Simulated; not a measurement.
# Ta5N6: field gradients as cell or settings change, part 3 of 4

Aim: follow the field gradients at the nuclei of Ta5N6 through further changes. The cell is a COD entry. Its positions were relaxed in an earlier run. Planned: ions relaxed at fixed cell; a check of ecutwfc with xc with width with method; functional r2SCAN at the relaxed positions; a check of ecutwfc with ecutrho_ratio.

DFT, PBE, plane-wave PAW, default files, scalar-relativistic, frozen cores, as far as a step names no other.

## (4) Functional r2SCAN at the relaxed positions

input.yaml reads:

```yaml
crystal:
  lattice:
    - [5.176, 0.0, 0.0]
    - [-2.588, 4.48254749, 0.0]
    - [0.0, 0.0, 10.353]
  atoms:
    - { symbol: Ta, position: [0.3333333333, 0.6666666667, 0.0] }
    - { symbol: Ta, position: [0.6666666667, 0.3333333333, 0.5] }
    - { symbol: Ta, position: [0.6666666667, 0.3333333333, 0.0] }
    - { symbol: Ta, position: [0.3333333333, 0.6666666667, 0.5] }
    - { symbol: Ta, position: [0.3247862999, 0.0, 0.25] }
    - { symbol: Ta, position: [0.3247862999, 0.3247862999, 0.75] }
    - { symbol: Ta, position: [0.0, 0.3247862999, 0.25] }
    - { symbol: Ta, position: [0.6752137001, 0.0, 0.75] }
    - { symbol: Ta, position: [0.6752137001, 0.6752137001, 0.25] }
    - { symbol: Ta, position: [0.0, 0.6752137001, 0.75] }
    - { symbol: "N", position: [0.3376592092, 0.0, 0.6215248711] }
    - { symbol: "N", position: [0.3376592092, 0.3376592092, 0.1215248711] }
    - { symbol: "N", position: [0.0, 0.3376592092, 0.6215248711] }
    - { symbol: "N", position: [0.6623407908, 0.0, 0.1215248711] }
    - { symbol: "N", position: [0.6623407908, 0.6623407908, 0.6215248711] }
    - { symbol: "N", position: [0.0, 0.6623407908, 0.1215248711] }
    - { symbol: "N", position: [0.0, 0.6623407908, 0.3784751289] }
    - { symbol: "N", position: [0.6623407908, 0.6623407908, 0.8784751289] }
    - { symbol: "N", position: [0.6623407908, 0.0, 0.3784751289] }
    - { symbol: "N", position: [0.0, 0.3376592092, 0.8784751289] }
    - { symbol: "N", position: [0.3376592092, 0.3376592092, 0.3784751289] }
    - { symbol: "N", position: [0.3376592092, 0.0, 0.8784751289] }
kpoints:
  mp_grid: { grid: [8, 8, 4] }
scf:
  occupations: { method: fermi_dirac, width: 0.05 }
hamiltonian:
  xc: r2scan
  pseudopotentials: { kind: paw, frozen_core: stored }
output:
  forces: true
  stress: true
  populations: true
  efg: { quadrupole_moments_barn: { Ta: 3.17, "N": 0.02044 } }
```

Started as:

```console
$ dft run input.yaml --threads 4 --pin off --max-ram 8192MiB --backend cpu --events-out ev --progress --plain --runs-dir out
```

Standard output:

```text
Warning: RAYON_NUM_THREADS=4 ignored (pool sized by the plan → 4); use --threads N
Ta: output.efg is read without spin–orbit coupling, which moves field gradients at and beside such atoms by some per cent and up to a factor of two; PAW files take it under magnetization.noncollinear and magnetization.spin_orbit
Engine: dft, x86_64-unknown-linux-gnu
Pseudopotentials: kind: paw
Pseudopotential: Ta, paw, valence charge 13, recommended cutoff 500 eV (meta_gga), Ta.paw
Pseudopotential: N, paw, valence charge 5, recommended cutoff 500 eV (meta_gga), N.paw
Functional definition: r2SCAN
  parameter k0 = 0.174
  parameter k1 = 0.065
  parameter a1 = 4.9479
  exchange = r2scan_x(k0 = k0, k1 = k1, a1 = a1)
  correlation = r2scan_c
Crystal: 22 atoms, lattice volume = 240.207 Å³
Basis set: ecut = 500 eV, 6061 PW (Γ), exchange–correlation on 160×160×320 points (64 copies of the dense FFT grid, shifted against one another)
Bands: 117, of which v1, the nominal top of the filled ones, is band 95 counted from 1 (94 counted from 0)
Symmetry: 24 space group operations
Space group: P63/mcm (ITA 193), of the structure as read, at distance tolerance 6.2e-5 Å
k-points: 30 of 256
Non-local potential: Ta, projectors of the file, l = 0: 3, l = 1: 2, l = 2: 2, l = 3: 1
Non-local potential: N, projectors of the file, l = 0: 2, l = 1: 2, l = 2: 1
PAW form: soft (Blöchl's): semilocal exchange-correlation on the pseudo side does not see the compensation charge
PAW frozen core: Ta, as the file was generated: the input asks for it (`frozen_core: stored`)
PAW frozen core: N, as the file was generated: the input asks for it (`frozen_core: stored`)
PAW one-centre angular grid: Ta, 590 points (default); XC on 160 Gauss nodes
PAW one-centre angular grid: N, 302 points (default); XC on 160 Gauss nodes
Initial density: superposition of atomic densities (neutral atoms: chi_scale 0, normalization atom), corrected by the library's trained network
Initial wavefunctions: pseudopotential atomic-orbital guess
Functional: x = r2scan, c = r2scan; τ floored in thin density (d = 2e-4 eV/Å³)
SCF iter   1: F=—  HF=-104089.184455 eV  |F-HF|=—  |Δ(HF+E_count)|=         —  Δρ=1.44e-2  dr2=1.07e0  dr2_τ=1.54e0  ethr=1.77e-3  ⟨swp⟩=7.0  Hψ=14316  notcnv=0  defer=137
preconditioner: auto → LDOS  [metal: Δε(μ)=0.018 eV  Ē_g=10.474 eV  σ=0.050 eV  W_gap=0.09  n_scr=68 (ndim 8)  ℏωp=25.1 eV  f_vac=0.016  D(μ)=7.14/eV (n_scr^D=48)  β→1.0]
SCF iter   2: F=—  HF=-104089.861367 eV  |F-HF|=—  |Δ(HF+E_count)|=   6.77e-1  Δρ=9.31e-3  dr2=2.72e-1  dr2_τ=4.83e-2  ethr=5.64e-4  ⟨swp⟩=3.2  Hψ=6100  notcnv=0  defer=301
SCF iter   3: F=—  HF=-104089.821286 eV  |F-HF|=—  |Δ(HF+E_count)|=   4.01e-2  Δρ=3.98e-3  dr2=6.79e-2  dr2_τ=1.00e-2  ethr=1.43e-4  ⟨swp⟩=2.9  Hψ=5394  notcnv=0  defer=301
SCF iter   4: F=—  HF=-104089.814668 eV  |F-HF|=—  |Δ(HF+E_count)|=   6.62e-3  Δρ=1.49e-3  dr2=1.31e-2  dr2_τ=1.87e-4  ethr=3.58e-5  ⟨swp⟩=2.0  Hψ=4175  notcnv=0  defer=295
SCF iter   5: F=—  HF=-104089.812899 eV  |F-HF|=—  |Δ(HF+E_count)|=   1.77e-3  Δρ=4.68e-4  dr2=1.03e-3  dr2_τ=2.97e-5  ethr=6.87e-6  ⟨swp⟩=2.0  Hψ=4422  notcnv=0  defer=295
SCF iter   6: F=—  HF=-104089.812787 eV  |F-HF|=—  |Δ(HF+E_count)|=   1.12e-4  Δρ=9.33e-5  dr2=3.90e-5  dr2_τ=9.74e-7  ethr=5.44e-7  ⟨swp⟩=2.0  Hψ=4716  notcnv=0  defer=295
SCF iter   7: F=—  HF=-104089.812892 eV  |F-HF|=—  |Δ(HF+E_count)|=   1.05e-4  Δρ=2.68e-5  dr2=2.82e-6  dr2_τ=1.42e-7  ethr=2.05e-8  ⟨swp⟩=2.0  Hψ=5449  notcnv=0  defer=295
SCF iter   8: F=-104089.812892 eV  HF=-104089.812892 eV  |F-HF|=4.75e-8  |Δ(HF+E_count)|=   1.41e-7  Δρ=5.01e-6  dr2=4.39e-8  dr2_τ=7.37e-9  ethr=5.26e-11  ⟨swp⟩=12.8  Hψ=20304  notcnv=0
SCF 1 converged in 8 iterations: F = -104089.812892 eV  dr2 = 4.39e-8
SCF converged after 8 iterations
Free energy (F): -104089.812892 eV
Harris-Foulkes:  -104089.812892 eV  (|F-HF|=4.75e-8)
Internal energy: -104089.753495 eV  (E = F + TS)
E sigma→0 (E₀):  -104089.783194 eV
Entropy (-TS):   -0.059397 eV (-2.700 meV/atom)
Fermi energy:    19.127969 eV
--- Per-component energies (eV) ---
  E_band       = -927.970288
  E_kinetic    = 5279.980238
  E_local      = -7716.000242  (includes V_loc(G=0)·N_el)
  E_nonlocal   = 680.369581
  E_hartree    = 2680.085292
  E_xc         = -2777.167883
  E_vxc        = -3254.508374  (∫ρ·V_xc dr)
  E_paw        = -85781.097881  (= ΣΔE_a)
  E_vpaw       = -1446.611422  (= ΣTr[D̂ρ^β])
  E_aug_tail   = 0.001078  (compensation charges beyond the density's cutoff)
  E_vtau       = 168.625182  (kinetic-family band-sum trace: ∫τ·v_τ [+ j·A + Jᵃ·Aᵃ] dr)
  E_ewald      = -16455.923679
  E_smearing   = -0.059397  (= −TS)
  E_closure    = 0.000000  (closes the sum)
  Σ components = -104089.812892   (vs F -104089.812892, Δ=0.00e0)
--- Forces (eV/Å), atoms counted from 1 ---
  atom   1  Ta     0.00000000    -0.00000000    -0.00000000
  atom   2  Ta     0.00000000     0.00000000    -0.00000000
  atom   3  Ta     0.00000000     0.00000000     0.00000000
  atom   4  Ta     0.00000000    -0.00000000     0.00000000
  atom   5  Ta    -0.00353750     0.00000000     0.00000000
  atom   6  Ta    -0.00176875    -0.00306356     0.00000000
  atom   7  Ta     0.00176875    -0.00306356     0.00000000
  atom   8  Ta     0.00353750     0.00000000     0.00000000
  atom   9  Ta     0.00176875     0.00306356     0.00000000
  atom  10  Ta    -0.00176875     0.00306356     0.00000000
  atom  11  N      0.24540329     0.00000000    -0.11149942
  atom  12  N      0.12270165     0.21252548    -0.11149942
  atom  13  N     -0.12270165     0.21252548    -0.11149942
  atom  14  N     -0.24540329     0.00000000    -0.11149942
  atom  15  N     -0.12270165    -0.21252548    -0.11149942
  atom  16  N      0.12270165    -0.21252548    -0.11149942
  atom  17  N      0.12270165    -0.21252548     0.11149942
  atom  18  N     -0.12270165    -0.21252548     0.11149942
  atom  19  N     -0.24540329     0.00000000     0.11149942
  atom  20  N     -0.12270165     0.21252548     0.11149942
  atom  21  N      0.12270165     0.21252548     0.11149942
  atom  22  N      0.24540329     0.00000000     0.11149942
  max |Σ_I F_I| component: 1.11e-16 eV/Å
--- Stress (GPa, compression-positive) ---
        1.355858      -0.000000       0.000000
        0.000000       1.355858       0.000000
        0.000000       0.000000       3.496877
  P = ⅓ Tr σ = 2.0695 GPa (20.695 kbar)
--- PAW observables at the nuclei: V_zz in 10²¹ V/m², potentials from the cell's mean, atoms counted from 1 ---
  atom   1  Ta V_zz =    -1.388716   η = 0.0000   by run symmetry: allowed   C_q = -106.4455 MHz
            electrostatic potential = -14498.219533 V   contact ρ = none
  atom   2  Ta V_zz =    -1.388716   η = 0.0000   by run symmetry: allowed   C_q = -106.4455 MHz
            electrostatic potential = -14498.219533 V   contact ρ = none
  atom   3  Ta V_zz =    -1.388716   η = 0.0000   by run symmetry: allowed   C_q = -106.4455 MHz
            electrostatic potential = -14498.219533 V   contact ρ = none
  atom   4  Ta V_zz =    -1.388716   η = 0.0000   by run symmetry: allowed   C_q = -106.4455 MHz
            electrostatic potential = -14498.219533 V   contact ρ = none
  atom   5  Ta V_zz =    -7.438164   η = 0.0908   by run symmetry: allowed   C_q = -570.1372 MHz
            electrostatic potential = -14499.017738 V   contact ρ = none
  atom   6  Ta V_zz =    -7.438164   η = 0.0908   by run symmetry: allowed   C_q = -570.1372 MHz
            electrostatic potential = -14499.017738 V   contact ρ = none
  atom   7  Ta V_zz =    -7.438164   η = 0.0908   by run symmetry: allowed   C_q = -570.1372 MHz
            electrostatic potential = -14499.017738 V   contact ρ = none
  atom   8  Ta V_zz =    -7.438164   η = 0.0908   by run symmetry: allowed   C_q = -570.1372 MHz
            electrostatic potential = -14499.017738 V   contact ρ = none
  atom   9  Ta V_zz =    -7.438164   η = 0.0908   by run symmetry: allowed   C_q = -570.1372 MHz
            electrostatic potential = -14499.017738 V   contact ρ = none
  atom  10  Ta V_zz =    -7.438164   η = 0.0908   by run symmetry: allowed   C_q = -570.1372 MHz
            electrostatic potential = -14499.017738 V   contact ρ = none
  atom  11  N  V_zz =    +0.792266   η = 0.9518   by run symmetry: allowed   C_q = +0.3916 MHz
            electrostatic potential = -527.711125 V   contact ρ = none
  atom  12  N  V_zz =    +0.792266   η = 0.9518   by run symmetry: allowed   C_q = +0.3916 MHz
            electrostatic potential = -527.711125 V   contact ρ = none
  atom  13  N  V_zz =    +0.792266   η = 0.9518   by run symmetry: allowed   C_q = +0.3916 MHz
            electrostatic potential = -527.711125 V   contact ρ = none
  atom  14  N  V_zz =    +0.792266   η = 0.9518   by run symmetry: allowed   C_q = +0.3916 MHz
            electrostatic potential = -527.711125 V   contact ρ = none
  atom  15  N  V_zz =    +0.792266   η = 0.9518   by run symmetry: allowed   C_q = +0.3916 MHz
            electrostatic potential = -527.711125 V   contact ρ = none
  atom  16  N  V_zz =    +0.792266   η = 0.9518   by run symmetry: allowed   C_q = +0.3916 MHz
            electrostatic potential = -527.711125 V   contact ρ = none
  atom  17  N  V_zz =    +0.792266   η = 0.9518   by run symmetry: allowed   C_q = +0.3916 MHz
            electrostatic potential = -527.711125 V   contact ρ = none
  atom  18  N  V_zz =    +0.792266   η = 0.9518   by run symmetry: allowed   C_q = +0.3916 MHz
            electrostatic potential = -527.711125 V   contact ρ = none
  atom  19  N  V_zz =    +0.792266   η = 0.9518   by run symmetry: allowed   C_q = +0.3916 MHz
            electrostatic potential = -527.711125 V   contact ρ = none
  atom  20  N  V_zz =    +0.792266   η = 0.9518   by run symmetry: allowed   C_q = +0.3916 MHz
            electrostatic potential = -527.711125 V   contact ρ = none
  atom  21  N  V_zz =    +0.792266   η = 0.9518   by run symmetry: allowed   C_q = +0.3916 MHz
            electrostatic potential = -527.711125 V   contact ρ = none
  atom  22  N  V_zz =    +0.792266   η = 0.9518   by run symmetry: allowed   C_q = +0.3916 MHz
            electrostatic potential = -527.711125 V   contact ρ = none
--- Band table (eV; the first three rows and the last of 30) ---
  k-point 0: bands = ["-52.6879", "-52.6872", "-52.6379", "-52.6379", "-51.8825", "-51.8817", "-51.8055", "-51.8055", "-51.8055", "-51.8055", "-18.8611", "-18.7957", "-18.7957", "-18.7912", "-18.7912", "-18.7406", "-18.6251", "-18.5585", "-18.3630", "-18.3630", "-18.3627", "-18.3627", "-18.0405", "-18.0405", "-18.0346", "-18.0346", "-17.9867", "-17.9741", "-17.9483", "-17.9207", "-17.8460", "-17.8191", "-17.7398", "-17.7398", "-17.7295", "-17.7295", "-17.3388", "-17.3388", "-17.3385", "-17.3385", "-0.1720", "0.9900", "1.3271", "1.7965", "1.7965", "2.0176", "2.0176", "2.2813", "2.2813", "2.4718", "2.4718", "2.9202", "9.1414", "9.9375", "10.7634", "10.7634", "11.1081", "11.2198", "11.5488", "11.5548", "11.5548", "11.5790", "11.9017", "11.9059", "11.9059", "11.9963", "11.9963", "12.3489", "12.3586", "12.3586", "12.6038", "12.6038", "12.8349", "13.1983", "13.2145", "13.2145", "13.2430", "13.2430", "13.8994", "13.8994", "13.9651", "14.0653", "14.0653", "15.1133", "15.1133", "15.2943", "15.2943", "16.2644", "17.1353", "18.0882", "18.2034", "18.3542", "18.4025", "18.4025", "18.4944", "19.2858", "20.0180", "20.0180", "20.0841", "20.0841", "20.1544", "20.3740", "20.9455", "21.1057", "21.1057", "21.1485", "21.1485", "21.1488", "21.1488", "21.2528", "21.2528", "21.4301", "21.4301", "21.7742", "21.7882", "21.7882", "22.4989"]
  k-point 1: bands = ["-52.6878", "-52.6873", "-52.6379", "-52.6379", "-51.8824", "-51.8818", "-51.8055", "-51.8055", "-51.8055", "-51.8055", "-18.8456", "-18.7952", "-18.7952", "-18.7920", "-18.7920", "-18.7608", "-18.6162", "-18.5692", "-18.3623", "-18.3623", "-18.3621", "-18.3621", "-18.0404", "-18.0404", "-18.0363", "-18.0363", "-17.9802", "-17.9743", "-17.9314", "-17.9089", "-17.8562", "-17.8375", "-17.7380", "-17.7380", "-17.7307", "-17.7307", "-17.3388", "-17.3388", "-17.3385", "-17.3385", "-0.0798", "0.5990", "1.7733", "1.8201", "1.8201", "1.9692", "1.9692", "2.3251", "2.3251", "2.4525", "2.4525", "2.7555", "9.3649", "10.0381", "10.7814", "10.8201", "10.8425", "10.8425", "11.2040", "11.3665", "11.3665", "11.7087", "11.9282", "11.9282", "12.0051", "12.0051", "12.0378", "12.5603", "12.5603", "12.6172", "12.6172", "13.0082", "13.0082", "13.0404", "13.0721", "13.1383", "13.1383", "13.1749", "13.8579", "14.1168", "14.1168", "14.1691", "14.1691", "15.0336", "15.0336", "15.1889", "15.1889", "15.5408", "17.5898", "18.1392", "18.1478", "18.4245", "18.4561", "18.6327", "18.6327", "19.1085", "19.8144", "19.8144", "20.2055", "20.2055", "20.2584", "20.3932", "20.6942", "20.6942", "20.8389", "20.8389", "21.0370", "21.0370", "21.0651", "21.3965", "21.3965", "21.6481", "21.7280", "21.7280", "22.0237", "22.0237", "22.5173"]
  k-point 2: bands = ["-52.6876", "-52.6876", "-52.6379", "-52.6379", "-51.8821", "-51.8821", "-51.8055", "-51.8055", "-51.8055", "-51.8055", "-18.8055", "-18.8055", "-18.7937", "-18.7937", "-18.7937", "-18.7937", "-18.5936", "-18.5936", "-18.3616", "-18.3616", "-18.3616", "-18.3616", "-18.0392", "-18.0392", "-18.0392", "-18.0392", "-17.9756", "-17.9756", "-17.8839", "-17.8839", "-17.8816", "-17.8816", "-17.7340", "-17.7340", "-17.7340", "-17.7340", "-17.3386", "-17.3386", "-17.3386", "-17.3386", "0.1875", "0.1875", "1.8849", "1.8849", "1.8849", "1.8849", "2.3281", "2.3281", "2.3985", "2.3985", "2.3985", "2.3985", "9.9710", "9.9710", "10.3301", "10.3301", "11.0636", "11.0636", "11.0636", "11.0636", "11.4092", "11.4092", "11.9843", "11.9843", "11.9843", "11.9843", "12.6154", "12.6154", "12.7378", "12.7378", "12.7378", "12.7378", "12.8856", "12.8856", "12.8856", "12.8856", "13.4721", "13.4721", "14.2990", "14.2990", "14.2990", "14.2990", "14.4086", "14.4086", "14.9989", "14.9989", "14.9989", "14.9989", "17.9731", "17.9731", "18.2727", "18.2727", "18.7577", "18.7577", "19.2044", "19.2044", "19.2044", "19.2044", "20.3803", "20.3803", "20.4847", "20.4847", "20.4847", "20.4847", "20.7403", "20.7403", "20.7403", "20.7403", "21.3534", "21.3534", "21.5801", "21.5801", "21.5801", "21.5801", "22.5095", "22.5095", "22.5095"]
  k-point 29: bands = ["-52.6662", "-52.6662", "-52.6594", "-52.6594", "-51.8413", "-51.8413", "-51.8298", "-51.8298", "-51.8223", "-51.8223", "-18.8495", "-18.8495", "-18.7168", "-18.7168", "-18.6977", "-18.6977", "-18.6160", "-18.6160", "-18.5383", "-18.5383", "-18.2980", "-18.2980", "-18.1228", "-18.1228", "-17.9965", "-17.9965", "-17.9892", "-17.9892", "-17.8232", "-17.8232", "-17.7746", "-17.7746", "-17.7641", "-17.7641", "-17.5421", "-17.5421", "-17.4914", "-17.4914", "-17.4645", "-17.4645", "1.3620", "1.3620", "1.4196", "1.4196", "1.5821", "1.5821", "2.1124", "2.1124", "2.1653", "2.1653", "2.3152", "2.3152", "10.2929", "10.2929", "10.5714", "10.5714", "10.8273", "10.8273", "11.4567", "11.4567", "11.5152", "11.5152", "11.5605", "11.5605", "12.1631", "12.1631", "12.1686", "12.1686", "12.4075", "12.4075", "12.5464", "12.5464", "13.4004", "13.4004", "13.4232", "13.4232", "14.0884", "14.0884", "14.1910", "14.1910", "14.2339", "14.2339", "14.3298", "14.3298", "14.7126", "14.7126", "14.8965", "14.8965", "16.6492", "16.6492", "16.8018", "16.8018", "16.8465", "16.8465", "19.3314", "19.3314", "19.5111", "19.5111", "19.7802", "19.7802", "21.0980", "21.0980", "21.4448", "21.4448", "21.5520", "21.5520", "21.8811", "21.8811", "22.1790", "22.1790", "22.2909", "22.2909", "22.4905", "22.4905", "22.7270", "22.7270", "22.8802"]
--- Löwdin populations: 22 sites ---
  site symbol       q [e]
     0     Ta     11.8787
     1     Ta     11.8787
     2     Ta     11.8787
     3     Ta     11.8787
     4     Ta     12.1379
     5     Ta     12.1379
     6     Ta     12.1379
     7     Ta     12.1379
     8     Ta     12.1379
     9     Ta     12.1379
    10      N      5.7327
    11      N      5.7327
    12      N      5.7327
    13      N      5.7327
    14      N      5.7327
    15      N      5.7327
    16      N      5.7327
    17      N      5.7327
    18      N      5.7327
    19      N      5.7327
    20      N      5.7327
    21      N      5.7327
  spilling = 0.004553 (of n_electrons = 190.000000)
```

It took 9.9 s on 4 threads of AMD EPYC 9R45 (Zen 5), shared host; peak memory 2 GiB.

At the end: no gap over 0.1 eV on the mesh, largest force 0.270 eV/Å, pressure 2.1 GPa.

What changed since step 2 (V_zz in 10²¹ V/m²):

| site | atoms | V_zz, PBE, rigid cores | V_zz, r2SCAN, rigid cores | η, PBE, rigid cores | η, r2SCAN, rigid cores |
| --- | --- | --- | --- | --- | --- |
| Ta1 | 1, 2, 3, … | -1.13 | -1.39 | 0.00 | 0.00 |
| Ta5 | 5, 6, 7, … | -8.00 | -7.44 | 0.07 | 0.09 |
| N | 11, 12, 13, … | -0.74 | 0.79 | 0.98 | 0.95 |

The sizes of the gradients above 0.15 moved by 7 % in the median, 23 % at the site that moves most (small gradients counted from 0.15; Ta1, -1.13 to -1.39), with a change of sign at N (η is near 1 before and after, so this only swaps two nearly equal components). The cutoff follows the datasets, from 420 to 500 eV. With rigid cores the core electrons don't respond to the crystal's field.

[end of part 3 of 4]
